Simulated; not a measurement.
**CH₁₀BNSi₂: one molecule under many settings**

Aim: run CH₁₀BNSi₂ under a spread of inputs, and see what each costs and gives.

The runs use an electronic-structure code, Gaussian basis; the settings change from run to run.

### Step 1. The relaxed structure

The structure was relaxed beforehand with PBE0-D4 in a triple-zeta def2 set.

SMILES `BN(C)[SiH2][SiH3]`, 15 atoms, charge 0, spin multiplicity 1.

Atoms are counted from 1 here; the program's logs count them from 0.

Bond lengths: B1–N2 1.393 Å, B1–H6 1.200 Å, B1–H7 1.199 Å, N2–C3 1.458 Å, N2–Si4 1.758 Å, C3–H8 1.090 Å, C3–H9 1.095 Å, C3–H10 1.095 Å, Si4–Si5 2.336 Å, Si4–H11 1.492 Å, Si4–H12 1.492 Å, Si5–H13 1.486 Å, Si5–H14 1.486 Å, Si5–H15 1.490 Å. Angles: N2–B1–H6 119.4°, N2–B1–H7 119.8°, H6–B1–H7 120.8°, B1–N2–C3 121.8°, B1–N2–Si4 122.4°, C3–N2–Si4 115.8°, N2–C3–H8 109.8°, N2–C3–H9 111.0°, N2–C3–H10 111.0°, H8–C3–H9 108.6°, H8–C3–H10 108.6°, H9–C3–H10 107.8°, N2–Si4–Si5 112.2°, N2–Si4–H11 108.4°, N2–Si4–H12 108.4°, Si5–Si4–H11 110.7°, Si5–Si4–H12 110.7°, H11–Si4–H12 106.2° and more.

### Step 2. BLYP/def2-mTZVPP

File in.yaml:

```yaml
crystal:
  periodic: [false, false, false]
  atoms:
    - {symbol: B, position_ang: [-0.023510, 1.466396, 0.817588]}
    - {symbol: N, position_ang: [-0.042141, 0.074961, 0.887807]}
    - {symbol: C, position_ang: [-0.109312, -0.629183, 2.163162]}
    - {symbol: Si, position_ang: [0.013436, -0.941818, -0.544909]}
    - {symbol: Si, position_ang: [0.119946, 0.310333, -2.513922]}
    - {symbol: H, position_ang: [0.032465, 2.000828, -0.255181]}
    - {symbol: H, position_ang: [-0.063462, 2.114156, 1.825875]}
    - {symbol: H, position_ang: [-0.141525, 0.090566, 2.981484]}
    - {symbol: H, position_ang: [-1.002949, -1.258847, 2.217452]}
    - {symbol: H, position_ang: [0.763284, -1.275302, 2.301424]}
    - {symbol: H, position_ang: [-1.191312, -1.822150, -0.543790]}
    - {symbol: H, position_ang: [1.192523, -1.849255, -0.432146]}
    - {symbol: H, position_ang: [1.347035, 1.146849, -2.555588]}
    - {symbol: H, position_ang: [-1.078636, 1.174317, -2.669380]}
    - {symbol: H, position_ang: [0.162358, -0.652451, -3.650475]}
basis:
  gaussian: {orbitals: def2-mTZVPP}
hamiltonian: {xc: {name: BLYP}}
```

On the command line:

```bash
> dft run in.yaml --threads 4 --pin off --events-out ev --progress --plain --max-ram 10444MiB
```

Output:

```text
Functional definition: BLYP
  name "BLYP"
  cite "Becke, Phys. Rev. A 38, 3098 (1988) doi:10.1103/PhysRevA.38.3098"
  cite "Lee, Yang & Parr, Phys. Rev. B 37, 785 (1988) doi:10.1103/PhysRevB.37.785"
  parameter beta = 0.0042
  parameter a = 0.04918
  parameter b = 0.132
  parameter c = 0.2533
  parameter d = 0.349
  exchange = b88_x(beta = beta)
  correlation = lyp_c(a = a, b = b, c = c, d = d)
1580 factors; their error is unknown
mean field evaluation 1: about -19108.9084 eV, gradient 7.6e1 eV
mean field evaluation 2: about -19056.0981 eV, gradient 1.5e2 eV
mean field evaluation 4: about -19121.0619 eV, gradient 1.6e1 eV
mean field evaluation 8: about -19121.6114 eV, gradient 1.8e-1 eV
mean field evaluation 16: about -19121.5746 eV, gradient 1.9e-4 eV
mean field -19121.57458215 eV, -702.7049048251 hartree, gradient 6.8e-5 eV, S^2 0.000000; 0 other end points of the search recorded, 0 dependent functions left out
reference -19121.57501991 eV, -702.7049209126 hartree; 28, 28 occupied and 138, 138 virtual orbitals, 1580 factors
Total energy: -19121.57501991 eV, -702.7049209126 hartree
```

Wall time 1.6 s (4 threads of Arm Neoverse V1, shared host).

### Step 3. wB97M-V/def2-SVP

Options: multiplicity 3.

in.yaml, as its differences from that of step 2:

```diff
@@ -19,3 +19,5 @@
 basis:
-  gaussian: {orbitals: def2-mTZVPP}
-hamiltonian: {xc: {name: BLYP}}
+  gaussian: {orbitals: def2-SVP}
+magnetization: {spin_polarized: true, initial_magnetization: 2}
+hamiltonian: {xc: {name: wB97M-V}}
+output: {forces: true}
```

The command is unchanged.

Output:

```text
Functional definition: wB97M-V
  name "wB97M-V"
  cite "Mardirossian & Head-Gordon, J. Chem. Phys. 144, 214110 (2016) doi:10.1063/1.4952647"
  cite "Becke, J. Chem. Phys. 107, 8554 (1997) doi:10.1063/1.475007"
  cite "Vydrov & Van Voorhis, J. Chem. Phys. 133, 244103 (2010) doi:10.1063/1.3521275"
  # Of w^i u^j: cxij and so on, Table III.
  parameter omega = 0.3/bohr
  parameter cx = 0.15
  parameter cx01 = 1.007
  parameter cx10 = 0.259
  parameter css00 = 0.443
  parameter css04 = -1.437
  parameter css10 = -4.535
  parameter css20 = -3.390
  parameter css43 = 4.278
  parameter cos00 = 1.000
  parameter cos10 = 1.358
  parameter cos20 = 2.924
  parameter cos21 = -8.812
  parameter cos60 = -1.390
  parameter cos61 = 9.142
  parameter b = 6.0
  parameter c = 0.01
  gx(w, u) = 1 - cx + cx01*u + cx10*w
  gss(w, u) = css00 + css04*u^4 + css10*w + css20*w^2 + css43*w^4*u^3
  gos(w, u) = cos00 + cos10*w + (cos20 + cos21*u)*w^2 + (cos60 + cos61*u)*w^6
  exchange = spin_sum(e_x_unif_sr(omega)*gx(b97_w, b97_u_x)) + cx*exact_x_sr(omega) + exact_x_lr(omega)
  correlation = spin_sum(e_c_pw_mod_same_spin*gss(b97_w, b97_u_same))
      + integral(e_c_pw_mod_opposite_spin*gos(b97_w_opposite, b97_u_opposite)) + vv10(b, c)
1280 factors; integrals over basis functions are off by at most 1.6e-3 eV
448 factors; integrals over basis functions are off by at most 1.2e-5 eV
mean field evaluation 1: about -19096.1868 eV, gradient 3.5e1 eV
mean field evaluation 2: about -19077.9579 eV, gradient 6.6e1 eV
mean field evaluation 4: about -19103.5672 eV, gradient 3.2e0 eV
mean field evaluation 8: about -19104.3766 eV, gradient 1.3e0 eV
mean field evaluation 16: about -19104.7371 eV, gradient 2.3e-1 eV
mean field evaluation 32: about -19105.4963 eV, gradient 9.2e-6 eV
mean field -19105.49631543 eV, -702.1140394214 hartree, gradient 9.2e-6 eV, S^2 2.005695; 4 other end points of the search recorded, 0 dependent functions left out
the calculation of the forces begins
reference -19105.49636607 eV, -702.1140412824 hartree; 29, 27 occupied and 99, 101 virtual orbitals, 1280 factors
Total energy: -19105.49636607 eV, -702.1140412824 hartree
Atom 0 at    -0.023510     1.466396     0.817588 Å, force     0.095870     7.736171    -0.210830 eV/Å
Atom 1 at    -0.042141     0.074961     0.887807 Å, force    -0.184813    -7.876026     2.098946 eV/Å
Atom 2 at    -0.109312    -0.629183     2.163162 Å, force     0.027093     1.106145    -0.420940 eV/Å
Atom 3 at     0.013436    -0.941818    -0.544909 Å, force     0.074508    -0.644836    -1.744048 eV/Å
Atom 4 at     0.119946     0.310333    -2.513922 Å, force     0.006090     0.390211    -0.036658 eV/Å
Atom 5 at     0.032465     2.000828    -0.255181 Å, force     0.010553    -0.108031    -0.257550 eV/Å
Atom 6 at    -0.063462     2.114156     1.825875 Å, force    -0.009515    -0.088323     0.191783 eV/Å
Atom 7 at    -0.141525     0.090566     2.981484 Å, force    -0.000552     0.219354     0.070859 eV/Å
Atom 8 at    -1.002949    -1.258847     2.217452 Å, force    -0.270604    -0.273126    -0.170498 eV/Å
Atom 9 at     0.763284    -1.275302     2.301424 Å, force     0.282683    -0.277154    -0.143904 eV/Å
Atom 10 at    -1.191312    -1.822150    -0.543790 Å, force    -0.039084     0.057159     0.244270 eV/Å
Atom 11 at     1.192523    -1.849255    -0.432146 Å, force     0.017270     0.056289     0.247046 eV/Å
Atom 12 at     1.347035     1.146849    -2.555588 Å, force    -0.000955    -0.098151     0.041344 eV/Å
Atom 13 at    -1.078636     1.174317    -2.669380 Å, force    -0.005136    -0.098131     0.041123 eV/Å
Atom 14 at     0.162358    -0.652451    -3.650475 Å, force    -0.003409    -0.101551     0.049057 eV/Å
Dipole moment:    -0.018717    -1.207298     0.116900 e Å
```

It took 22 s on 4 threads of Arm Neoverse V1, shared host.

Largest force 8.153 eV/Å, dipole 5.83 D, ⟨S²⟩ 2.006.

### Step 4. wB97X/def2-SVP

Options: multiplicity 3.

in.yaml, as its differences from that of step 3:

```diff
@@ -21,3 +21,3 @@
 magnetization: {spin_polarized: true, initial_magnetization: 2}
-hamiltonian: {xc: {name: wB97M-V}}
+hamiltonian: {xc: {name: wB97X}}
 output: {forces: true}
```

Same command.

Output, shortened:

```text
Functional definition: wB97X
  name "wB97X"
  cite "Chai & Head-Gordon, J. Chem. Phys. 128, 084106 (2008) doi:10.1063/1.2834918"
  cite "Becke, J. Chem. Phys. 107, 8554 (1997) doi:10.1063/1.475007"
[...]
  # The coefficients of nought are those of the uniform gas.
[...]
      + exact_x_lr(omega)
[...]
      + integral(e_c_pw_opposite_spin*poly(b97_u_opposite, 1, cos1, cos2, cos3, cos4))
1280 factors; integrals over basis functions are off by at most 1.6e-3 eV
448 factors; integrals over basis functions are off by at most 1.2e-5 eV
[...]
mean field -19108.02204891 eV, -702.2068584151 hartree, gradient 2.8e-5 eV, S^2 2.008278; 4 other end points of the search recorded, 0 dependent functions left out
[...]
reference -19108.02201645 eV, -702.2068572220 hartree; 29, 27 occupied and 99, 101 virtual orbitals, 1280 factors
Total energy: -19108.02201645 eV, -702.2068572220 hartree
[...]
Atom 5 at     0.032465     2.000828    -0.255181 Å, force     0.016810    -0.035300    -0.371771 eV/Å
Atom 6 at    -0.063462     2.114156     1.825875 Å, force    -0.015437    -0.008590     0.334274 eV/Å
Atom 7 at    -0.141525     0.090566     2.981484 Å, force    -0.002185     0.253044     0.112096 eV/Å
Atom 8 at    -1.002949    -1.258847     2.217452 Å, force    -0.291542    -0.271459    -0.179142 eV/Å
Atom 9 at     0.763284    -1.275302     2.301424 Å, force     0.304180    -0.275863    -0.150641 eV/Å
Atom 10 at    -1.191312    -1.822150    -0.543790 Å, force    -0.096610     0.025589     0.242662 eV/Å
Atom 11 at     1.192523    -1.849255    -0.432146 Å, force     0.073984     0.023446     0.250806 eV/Å
Atom 12 at     1.347035     1.146849    -2.555588 Å, force     0.070139    -0.043756     0.036337 eV/Å
Atom 13 at    -1.078636     1.174317    -2.669380 Å, force    -0.074201    -0.042150     0.029544 eV/Å
Atom 14 at     0.162358    -0.652451    -3.650475 Å, force    -0.000493    -0.150881    -0.024975 eV/Å
Dipole moment:    -0.019066    -1.213276     0.123330 e Å
```

Run time: 14 s. Hardware: 4 threads of Arm Neoverse V1, shared host.

Largest force 8.329 eV/Å, dipole 5.86 D, ⟨S²⟩ 2.008.

### Step 5. PBE0-DH/def2-TZVPD

Set apart from the defaults: density fitting with def2-universal-jkfit, the search for lower states set to light.

in.yaml, as its differences from that of step 4:

```diff
@@ -19,5 +19,4 @@
 basis:
-  gaussian: {orbitals: def2-SVP}
-magnetization: {spin_polarized: true, initial_magnetization: 2}
-hamiltonian: {xc: {name: wB97X}}
-output: {forces: true}
+  gaussian: {orbitals: def2-TZVPD, fitting: {mean_field: def2-universal-jkfit}}
+hamiltonian: {xc: {name: PBE0-DH}}
+scf: {lower_state_search: light}
```

Launched as before.

Output, shortened:

```text
Functional definition: PBE0-DH
  name "PBE0-DH"
  cite "Brémond & Adamo, J. Chem. Phys. 135, 024106 (2011) doi:10.1063/1.3604569"
  cite "Perdew, Burke & Ernzerhof, Phys. Rev. Lett. 77, 3865 (1996) doi:10.1103/PhysRevLett.77.3865"
[...]
663 factors; integrals over basis functions are off by at most 6.1e-1 eV
[...]
mean field -19109.34150009 eV, -702.2553473513 hartree, gradient 6.3e-6 eV, S^2 0.000000; 0 other end points of the search recorded, 0 dependent functions left out
13 core orbitals not correlated: weight in the atoms' cores, before any rotation towards them, 1.000 or more for the frozen orbitals, at most 0.000 for the correlated occupied ones
reference -19109.34153108 eV, -702.2553484901 hartree; 15, 15 occupied and 259, 259 virtual orbitals, 663 factors
second order -24.39458854 eV of doubles, -0.00000000 eV of singles
Total energy: -19112.39085464 eV, -702.3674090643 hartree
```

It took 6 s on 4 threads of Arm Neoverse V1, shared host.

### Step 6. r2SCAN/def2-TZVPD

Set apart from the defaults: D3(BJ) with three-body dispersion.

in.yaml, as its differences from that of step 5:

```diff
@@ -19,4 +19,3 @@
 basis:
-  gaussian: {orbitals: def2-TZVPD, fitting: {mean_field: def2-universal-jkfit}}
-hamiltonian: {xc: {name: PBE0-DH}}
-scf: {lower_state_search: light}
+  gaussian: {orbitals: def2-TZVPD}
+hamiltonian: {xc: {name: r2SCAN}, dispersion: d3bjatm}
```

The command is unchanged.

Output:

```text
Functional definition: r2SCAN
  name "r2SCAN"
  cite "Furness, Kaplan, Ning, Perdew & Sun, J. Phys. Chem. Lett. 11, 8208 (2020) doi:10.1021/acs.jpclett.0c02405"
  cite "Furness, Kaplan, Ning, Perdew & Sun, J. Phys. Chem. Lett. 11, 9248 (2020) doi:10.1021/acs.jpclett.0c03077"
  parent r2scan
  parameter k0 = 0.174
  parameter k1 = 0.065
  parameter a1 = 4.9479
  exchange = r2scan_x(k0 = k0, k1 = k1, a1 = a1)
  correlation = r2scan_c
1578 factors; their error is unknown
mean field evaluation 1: about -19111.4874 eV, gradient 6.4e1 eV
mean field evaluation 2: about -19086.7309 eV, gradient 1.2e2 eV
mean field evaluation 4: about -19120.5016 eV, gradient 8.2e0 eV
mean field evaluation 8: about -19120.6546 eV, gradient 2.1e-1 eV
mean field evaluation 16: about -19120.6199 eV, gradient 4.2e-4 eV
mean field -19120.61987161 eV, -702.6698198601 hartree, gradient 1.1e-5 eV, S^2 0.000000; 0 other end points of the search recorded, 0 dependent functions left out
reference -19120.61989273 eV, -702.6698206361 hartree; 28, 28 occupied and 259, 259 virtual orbitals, 1578 factors
Total energy: -19120.72616714 eV, -702.6737261487 hartree
```

Wall time 7 s (4 threads of Arm Neoverse V1, shared host).

[end of part 1 of 2]
